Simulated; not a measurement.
**Nb in [Kr] 4d4 5s1: an all-electron calculation**

What are the levels of neutral niobium, how large are its shells, and how does its energy divide?

The numbers are computed with a radial shooting solver on a logarithmic mesh, Libxc functionals (scalar-relativistic Kohn-Sham, PBE, spin-polarised, spherical densities, finite nucleus; open shells are filled with parallel spins first), except any that are marked as measured or tabulated.

## Step 1: Starting point

| Item | Value |
| --- | --- |
| element | niobium (Z = 41) |
| charge | 0 |
| electrons | 41 |
| configuration | [Kr] 4d4 5s1 |
| nuclear rms radius | 4.324 fm |

Outer shells as boxes (Hund's rule):

Nb
```
[Kr] core
4d [↑ ][↑ ][↑ ][↑ ][  ]
5s [↑ ]
```

## Step 2: The run

The run's settings:

```text
Z 41
configuration [Kr] 4d4 5s1
relativity scalar-relativistic
functional pbe,pbe
spin polarised
nucleus finite rms 4.324 fm
c 137.035999084
```

**Question.** What will this run give?

**Answer**, as computed:

| quantity | value |
| --- | --- |
| total energy | -3819.67726 hartree |
| exchange-correlation share of it | 3.11 % |
| −T/E | 1.0296 |
| highest occupied level | 4d up, -3.713 eV |
| most extended occupied level | 5s up, <r> = 3.61 bohr |
| radius at density 0.001 e/bohr³ | 4.75 bohr |
| maxima of the radial density | 4 |
| ionisation energy, NIST | 6.759 (exp.) eV |

The radial density shows 4 maxima for 5 occupied principal shells; where shells overlap, one shows as a shoulder or not at all. −T/E is 1.030: with relativity the kinetic term as defined here no longer equals −E. Minus the highest eigenvalue, 3.713 eV, is 55 % of the tabulated ionisation energy (6.759 eV); the potential of a semilocal functional falls off too fast, so its top eigenvalue is too shallow. Open shells are spherical and high-spin; term and fine-structure splittings are not resolved.

**Sources of the measured values.**

From NIST: ionisation energy of Nb 6.75885 eV.

The run behind this needed 0.15 s of wall time on one thread (processor not recorded).
